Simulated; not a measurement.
## Molecular dynamics of Na$_{3}$BP$_{2}$

input.yaml

```yaml
crystal:
  lattice:
    - [7.149364, 0.0, 0.0]
    - [0.0, 9.491629, 0.0]
    - [-3.336745, 0.0, 8.727641]
  atoms:
    - { symbol: Na, position: [0.8940801, 0.24001127, 0.80528637] }
    - { symbol: Na, position: [0.08471893, -0.16224858, 1.16894613] }
    - { symbol: Na, position: [0.32318998, 0.47325354, 0.52368737] }
    - { symbol: Na, position: [0.94330644, 0.62803033, 0.64547879] }
    - { symbol: Na, position: [0.48073442, 1.01785192, 0.47427824] }
    - { symbol: Na, position: [0.34818524, 0.43072836, 0.92206878] }
    - { symbol: Na, position: [-0.09467972, 0.17684231, 0.31493904] }
    - { symbol: Na, position: [0.84719995, 0.5216953, 0.10104302] }
    - { symbol: Na, position: [0.42288682, 0.09877064, 0.08309327] }
    - { symbol: Na, position: [0.48538738, 0.63936158, 0.18253405] }
    - { symbol: Na, position: [0.62083794, 0.90706531, -0.05386014] }
    - { symbol: Na, position: [0.2804733, 0.92236468, 0.72049511] }
    - { symbol: B, position: [0.23204574, 0.2611065, 0.66166262] }
    - { symbol: B, position: [0.79763367, 0.66380164, 0.86007905] }
    - { symbol: B, position: [0.18923128, 0.23088938, 0.14198957] }
    - { symbol: B, position: [0.91203354, 0.82003206, 0.39297128] }
    - { symbol: P, position: [0.3736151, 0.37752137, 0.20879762] }
    - { symbol: P, position: [0.64622263, 0.86940563, 0.28247719] }
    - { symbol: P, position: [0.52539349, 0.68401497, 0.77842821] }
    - { symbol: P, position: [0.47852645, 0.20840621, 0.7562752] }
    - { symbol: P, position: [0.96960729, 0.34284251, 0.56508912] }
    - { symbol: P, position: [0.06736112, 0.67240946, 0.93606837] }
    - { symbol: P, position: [0.17863352, 0.80538529, 0.46926612] }
    - { symbol: P, position: [0.98487517, 0.1273298, 0.06694628] }
basis:
  ecutwfc: 420.0
kpoints:
  mp_grid: { grid: [2, 1, 1] }
hamiltonian:
  xc: lda
scf:
  occupations: { method: fermi_dirac, width: 0.05 }
  lower_state_search: "off"
md:
  timestep: 1.5
  n_steps: 400
  ensemble: nvt_langevin
  temperature: 2400.0
  initial_velocities: maxwell_boltzmann
  seed: 611771
  friction: 0.01
```

Command:

```bash
$ dft run input.yaml --threads 1 --pin off --max-ram 3072MiB --backend cpu --events-out ev --progress --plain --runs-dir out
```

It goes on from the last frame of an earlier run, with new velocities.

Output, in part (step lines):

```
md step     0: t =     0.00 fs  T =  2300.0 K  F+E_penalty+E_count = -24006.97170921 eV  E_kin = 7.135152 eV  (10 SCF iters)
md step     1: t =     1.50 fs  T =  2311.6 K  F+E_penalty+E_count = -24006.93498747 eV  E_kin = 7.171253 eV  (8 SCF iters)
md step     2: t =     3.00 fs  T =  2416.8 K  F+E_penalty+E_count = -24006.92924619 eV  E_kin = 7.497507 eV  (8 SCF iters)
md step     3: t =     4.50 fs  T =  2406.4 K  F+E_penalty+E_count = -24006.93972532 eV  E_kin = 7.465348 eV  (8 SCF iters)
md step     4: t =     6.00 fs  T =  2504.3 K  F+E_penalty+E_count = -24006.96275328 eV  E_kin = 7.768804 eV  (8 SCF iters)
md step     5: t =     7.50 fs  T =  2439.3 K  F+E_penalty+E_count = -24006.99700203 eV  E_kin = 7.567197 eV  (7 SCF iters)
md step     6: t =     9.00 fs  T =  2640.8 K  F+E_penalty+E_count = -24006.99790788 eV  E_kin = 8.192412 eV  (7 SCF iters)
md step     7: t =    10.50 fs  T =  2706.9 K  F+E_penalty+E_count = -24006.95313636 eV  E_kin = 8.397600 eV  (6 SCF iters)
[... lines left out ...]
md step   400: t =   600.00 fs  T =  2261.7 K  F+E_penalty+E_count = -24005.79331479 eV  E_kin = 7.016322 eV  (8 SCF iters)
```

The steps, from the saved trajectory:

```tsv
time (fs)	T (K)	potential energy less start (eV)
0.0	2300	0.000
19.5	2519	1.058
39.0	2463	0.543
58.5	2135	1.512
78.0	2534	1.142
97.5	3033	1.267
117.0	2425	2.694
136.5	2368	1.816
156.0	2150	1.904
175.5	2075	2.786
195.0	2406	2.040
214.5	1798	3.556
234.0	2519	3.345
253.5	2046	4.493
273.0	2560	3.698
292.5	2105	3.773
312.0	2878	1.642
331.5	2403	3.396
351.0	2812	2.644
370.5	2704	2.673
390.0	2253	3.671
409.5	2228	3.305
429.0	1911	2.727
448.5	1819	4.819
468.0	1700	4.485
487.5	1739	4.937
507.0	2021	3.564
526.5	2160	3.102
546.0	2133	1.865
565.5	1775	3.024
585.0	2230	1.837
```

The run went to its last step. The mean temperature of the second half is 10 % below the set value. A run of 0.6 ps of so small a system gives no equilibrium averages. Limits of this set-up: coarse k mesh.

Mean squared displacements from the first frame to the last, about the centre of mass: Na 4.97 Å², B 0.90 Å², P 2.29 Å².

Last frame:

```xyz
24
Lattice="7.1494 0.0000 0.0000 0.0000 9.4916 0.0000 -3.3367 0.0000 8.7276" Properties=species:S:1:pos:R:3
Na 2.760 3.139 6.487
Na -1.108 0.246 7.716
Na 0.148 4.103 4.165
Na 4.228 7.030 4.534
Na 1.455 8.925 2.718
Na -0.113 2.886 7.908
Na -2.971 1.170 4.120
Na 3.878 5.740 1.026
Na 5.521 0.306 -1.592
Na 0.373 4.125 0.945
Na 6.673 8.014 0.438
Na -0.074 6.844 5.607
B -0.572 2.378 5.875
B 2.902 6.842 6.744
B 1.835 2.273 1.801
B 4.880 7.451 2.206
P 2.885 3.272 2.620
P 3.571 8.324 1.553
P 1.628 5.712 6.985
P 0.209 0.871 5.280
P 5.441 3.619 6.124
P -3.041 8.315 6.592
P -0.856 6.543 2.635
P 7.389 1.671 0.921
```

The run took 18 min on 1 thread of Intel(R) Xeon(R) 6975P-C (Granite Rapids), on a shared host, peak memory 0.88 GiB.
